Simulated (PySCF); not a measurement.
**One shape, several levels: CdNH2F (SMILES [NH2][Cd][F])**

We compute a comparison of 6 runs (B3LYP/ma-def2-SVP, B3LYP/def2-SVPD, B3LYP/def2-TZVP, B3LYP/ma-def2-TZVP, B3LYP/def2-TZVPD, B3LYP/def2-TZVPPD) of CdNH2F. The job is set up through a Python script.

Program for the calculation: PySCF 2.14.0.

1 further run of the same task is left out (set aside as unsound or not needed).

## Step 1: The molecule

CdNH2F has 5 atoms, charge 0, and is taken as a singlet. As SMILES, `[NH2][Cd][F]`. The coordinates come from a PBE0-D4/def2-TZVP relaxation.

Bond lengths: N1–Cd2 1.998 Å, Cd2–F3 1.935 Å, N1–H4 1.014 Å, N1–H5 1.014 Å. Angles: N1–Cd2–F3 175.2°, Cd2–N1–H4 110.9°, Cd2–N1–H5 110.9°, H4–N1–H5 106.1°.

## Step 2: A single-point energy at B3LYP/ma-def2-SVP (core potential) (run 1)

calc.py reads:

```python
from pyscf import gto, dft

system = gto.M(
    atom=[
    ('N', (-0.333400, 0.922000, -0.346300)),
    ('Cd', (0.604700, -0.740300, 0.245400)),
    ('F', (1.652200, -2.274900, 0.787100)),
    ('H', (-0.955600, 0.728600, -1.123800)),
    ('H', (-0.917900, 1.290800, 0.396200)),
],
    verbose=4,
    max_memory=1860,
    ecp={'Cd': 'def2-svp'},
    basis='ma-def2-svp',
    charge=0,
)

mf = dft.RKS(system)
mf.xc = 'b3lyp'
mf.conv_tol = 1e-10
mf.grids.level = 4
mf.kernel()
if not mf.converged:
    mf = mf.newton().run(mf.mo_coeff, mf.mo_occ)

etot = mf.e_tot
print('E = %.10f Eh' % etot)
```

Run with:

```sh
$ OMP_NUM_THREADS=1 python calc.py
```

Log:

```text
PySCF version 2.14.0

[INPUT] num. atoms = 5
[INPUT] num. electrons = 38
[INPUT] charge = 0
[INPUT] spin (= nelec alpha-beta = 2S) = 0
[INPUT] symmetry False subgroup None
[INPUT] Mole.unit = angstrom
[INPUT] Symbol           X                Y                Z      unit          X                Y                Z       unit  Magmom
[INPUT]  1 N     -0.333400000000   0.922000000000  -0.346300000000 AA   -0.630034689930   1.742327486849  -0.654412156937 Bohr   0.0
[INPUT]  2 Cd     0.604700000000  -0.740300000000   0.245400000000 AA    1.142717387524  -1.398964250016   0.463738790968 Bohr   0.0
[INPUT]  3 F      1.652200000000  -2.274900000000   0.787100000000 AA    3.122205503006  -4.298937960773   1.487403432645 Bohr   0.0
[INPUT]  4 H     -0.955600000000   0.728600000000  -1.123800000000 AA   -1.805822284634   1.376854454358  -2.123674218786 Bohr   0.0
[INPUT]  5 H     -0.917900000000   1.290800000000   0.396200000000 AA   -1.734579609738   2.439258481589   0.748709490553 Bohr   0.0

nuclear repulsion = 112.883639645335
number of shells = 32
number of NR pGTOs = 118
number of NR cGTOs = 68
basis = ma-def2-svp
ecp = {'Cd': 'def2-svp'}

******** <class 'pyscf.dft.rks.RKS'> ********
method = RKS
initial guess = minao
damping factor = 0
level_shift factor = 0
DIIS = <class 'pyscf.scf.diis.CDIIS'>
diis_start_cycle = 1
diis_space = 8
diis_damp = 0
SCF conv_tol = 1e-10
SCF conv_tol_grad = None
SCF max_cycles = 50
direct_scf = True
direct_scf_tol = 1e-13
XC library pyscf.dft.libxc version 7.0.0
    S. Lehtola, C. Steigemann, M. J.T. Oliveira, and M. A.L. Marques.,  SoftwareX 7, 1–5 (2018)
XC functionals = b3lyp
    P. J. Stephens, F. J. Devlin, C. F. Chabalowski, and M. J. Frisch.,  J. Phys. Chem. 98, 11623 (1994)
radial grids:
    Treutler-Ahlrichs [JCP 102, 346 (1995); DOI:10.1063/1.469408] (M4) radial grids

becke partition: Becke, JCP 88, 2547 (1988); DOI:10.1063/1.454033
pruning grids: <function nwchem_prune>
grids dens level: 4
symmetrized grids: False
atomic radii adjust function: <function treutler_atomic_radii_adjust>
small_rho_cutoff = 0
Set gradient conv threshold to 1e-05
Initial guess from minao.
tot grids = 120992
init E= -309.362913225972
  HOMO = -0.718105272735013  LUMO = -0.643894051034177  gap/eV = 2.01939
cycle= 1 E= -322.480257594128  delta_E= -13.1  |g|=  1.9  |ddm|= 4.78
  HOMO = 0.0228333705342655  LUMO = 0.0312513654906198  gap/eV = 0.22907
cycle= 2 E= -301.10815208414  delta_E= 21.4  |g|= 8.24  |ddm|= 13.7
  HOMO = -0.315766226697901  LUMO = -0.116946290199362  gap/eV = 5.41017
cycle= 3 E= -323.391793528034  delta_E= -22.3  |g|= 0.642  |ddm|= 12.7
  HOMO = -0.220695655004555  LUMO = -0.055541167639884  gap/eV = 4.49408
cycle= 4 E= -323.357991394867  delta_E= 0.0338  |g|= 0.787  |ddm|= 1.04
  HOMO = -0.268569433526228  LUMO = -0.0647485398997887  gap/eV = 5.54625
cycle= 5 E= -323.4721918761  delta_E= -0.114  |g|= 0.0501  |ddm|= 0.531
  HOMO = -0.262036815931118  LUMO = -0.0679334563822493  gap/eV = 5.28182
cycle= 6 E= -323.472275656919  delta_E= -8.38e-05  |g|= 0.0562  |ddm|= 0.117
  HOMO = -0.270314535438946  LUMO = -0.0706474232856564  gap/eV = 5.43322
cycle= 7 E= -323.472967457946  delta_E= -0.000692  |g|= 0.00697  |ddm|= 0.0474
  HOMO = -0.269872851985006  LUMO = -0.070455072393937  gap/eV = 5.42643
cycle= 8 E= -323.472979258869  delta_E= -1.18e-05  |g|= 0.000787  |ddm|= 0.00718
  HOMO = -0.269810617837873  LUMO = -0.0704450220177826  gap/eV = 5.42501
cycle= 9 E= -323.472979398095  delta_E= -1.39e-07  |g|= 0.000148  |ddm|= 0.00105
  HOMO = -0.269800761735127  LUMO = -0.0704302192890403  gap/eV = 5.42515
cycle= 10 E= -323.472979404861  delta_E= -6.77e-09  |g|= 3.3e-05  |ddm|= 0.000298
  HOMO = -0.269798048950886  LUMO = -0.0704319498833712  gap/eV = 5.42503
cycle= 11 E= -323.472979405169  delta_E= -3.08e-10  |g|= 6.05e-06  |ddm|= 6.3e-05
  HOMO = -0.269798165141129  LUMO = -0.0704321734233027  gap/eV = 5.42502
cycle= 12 E= -323.472979405175  delta_E= -6.48e-12  |g|= 3.46e-07  |ddm|= 6.93e-06
  HOMO = -0.269798146583057  LUMO = -0.0704321790508935  gap/eV = 5.42502
Extra cycle  E= -323.472979405177  delta_E= -1.76e-12  |g|= 4.86e-07  |ddm|= 1.28e-06
converged SCF energy = -323.472979405177
E = -323.4729794052 Eh
```

It took 17 s on 1 thread of Intel Xeon at 2.50GHz (Skylake/Cascade Lake), shared host; peak memory 0.34 GiB.

## Step 3: The energy at B3LYP/def2-SVPD (core potential) (run 2)

start.xyz reads:

```xyz
5
CdFH2N
N     -0.333400     0.922000    -0.346300
Cd     0.604700    -0.740300     0.245400
F      1.652200    -2.274900     0.787100
H     -0.955600     0.728600    -1.123800
H     -0.917900     1.290800     0.396200
```

run.py reads:

```python
from pyscf import gto, dft

system = gto.M(
    atom='start.xyz',
    verbose=3,
    ecp={'Cd': 'def2-svp'},
    basis='def2-svpd',
    max_memory=1860,
)

mf = dft.RKS(system)
mf.xc = 'b3lyp'
mf.conv_tol = 1e-10
mf.grids.level = 4
mf.kernel()
if not mf.converged:
    mf = mf.newton().run(mf.mo_coeff, mf.mo_occ)

etot = mf.e_tot
print('E(%s) = %.9f' % ('B3LYP', etot))
```

Run with:

```sh
$ OMP_NUM_THREADS=1 python run.py
```

Log:

```text
converged SCF energy = -323.490433591718
E(B3LYP) = -323.490433592
```

Run time: 21 s. Hardware: 1 thread of Intel Xeon at 2.50GHz (Skylake/Cascade Lake), shared host; peak memory 0.45 GiB.

Runs 3 to 5 aren't shown in full; the table further down has their settings and results.

## Step 4: A single-point energy at B3LYP/def2-TZVPPD (core potential) (run 6)

input.py reads:

```python
from pyscf import gto, dft

system = gto.M(
    atom='''
N     -0.333400     0.922000    -0.346300
Cd     0.604700    -0.740300     0.245400
F      1.652200    -2.274900     0.787100
H     -0.955600     0.728600    -1.123800
H     -0.917900     1.290800     0.396200
''',
    ecp={'Cd': 'def2-svp'},
    max_memory=1860,
    spin=0,
    verbose=3,
    basis='def2-tzvppd',
)

calc0 = dft.RKS(system, xc='b3lyp')
calc0.grids.level = 4
calc0.conv_tol = 1e-10
calc0.kernel()
if not calc0.converged:
    calc0 = calc0.newton().run(calc0.mo_coeff, calc0.mo_occ)

etot = calc0.e_tot
print('E(%s) = %.9f' % ('B3LYP', etot))
```

Run with:

```sh
$ OMP_NUM_THREADS=1 python input.py
```

Log:

```text
converged SCF energy = -323.713105954094
E(B3LYP) = -323.713105954
```

Run time: 56 s. Hardware: 1 thread of Intel Xeon at 2.50GHz (Skylake/Cascade Lake), shared host; peak memory 1.3 GiB.

## Step 5: Overview of the runs

```tsv
run	level	energy (Eh)	dipole moment (D)	HOMO energy (eV)	LUMO energy (eV)	wall time
1	B3LYP/ma-def2-SVP (core potential)	-323.472979	3.12	-7.34	-1.92	17 s
2	B3LYP/def2-SVPD (core potential)	-323.490434	2.98	-7.37	-1.80	21 s
3	B3LYP/def2-TZVP (core potential)	-323.704902	2.98	-7.28	-1.74	29 s
4	B3LYP/ma-def2-TZVP (core potential)	-323.707504	3.00	-7.38	-1.90	35 s
5	B3LYP/def2-TZVPD (core potential)	-323.709375	2.90	-7.37	-1.83	42 s
6	B3LYP/def2-TZVPPD (core potential)	-323.713106	2.90	-7.37	-1.82	56 s
```

Convergence of the total energy of singlet CdNH2F with the basis set, against the last point:

```tsv
basis set	from the last (mEh)	wall time
ma-def2-SVP	+240.127	17 s
def2-SVPD	+222.672	21 s
def2-TZVP	+8.204	29 s
ma-def2-TZVP	+5.602	35 s
def2-TZVPD	+3.731	42 s
def2-TZVPPD	+0.000	56 s
```

Convergence of the HOMO energy of singlet CdNH2F with the basis set, against the last point:

```tsv
basis set	from the last (eV)	wall time
ma-def2-SVP	+0.0277	17 s
def2-SVPD	-0.0021	21 s
def2-TZVP	+0.0906	29 s
ma-def2-TZVP	-0.0064	35 s
def2-TZVPD	+0.0029	42 s
def2-TZVPPD	+0.0000	56 s
```

## Step 6: Results

| quantity | value |
| --- | --- |
| run 6: total energy | -323.71311 Eh |
| run 6: dipole moment | 2.90 D |
| run 6: HOMO energy | -7.37 eV |
| run 6: LUMO energy | -1.82 eV |
| run 6: HOMO–LUMO gap | 5.55 eV |

**Reading.** For the total energy of singlet CdNH2F to stay within 10 mEh of the last point, def2-TZVP is the first point of the series from which all later ones do (29 s against 56 s). For the HOMO energy of singlet CdNH2F to stay within 0.05 eV of the last point, ma-def2-TZVP is the first point of the series from which all later ones do (35 s against 56 s). For the HOMO energy of singlet CdNH2F to stay within 0.01 eV of the last point, ma-def2-TZVP is the first point of the series from which all later ones do (35 s against 56 s). The dipole moment (its size) runs from 2.90 D (B3LYP/def2-TZVPPD) to 3.12 D (B3LYP/ma-def2-SVP). The HOMO–LUMO gap runs from 5.43 eV (B3LYP/ma-def2-SVP) to 5.57 eV (B3LYP/def2-SVPD). All runs together took 3.3 min, the longest 56 s.
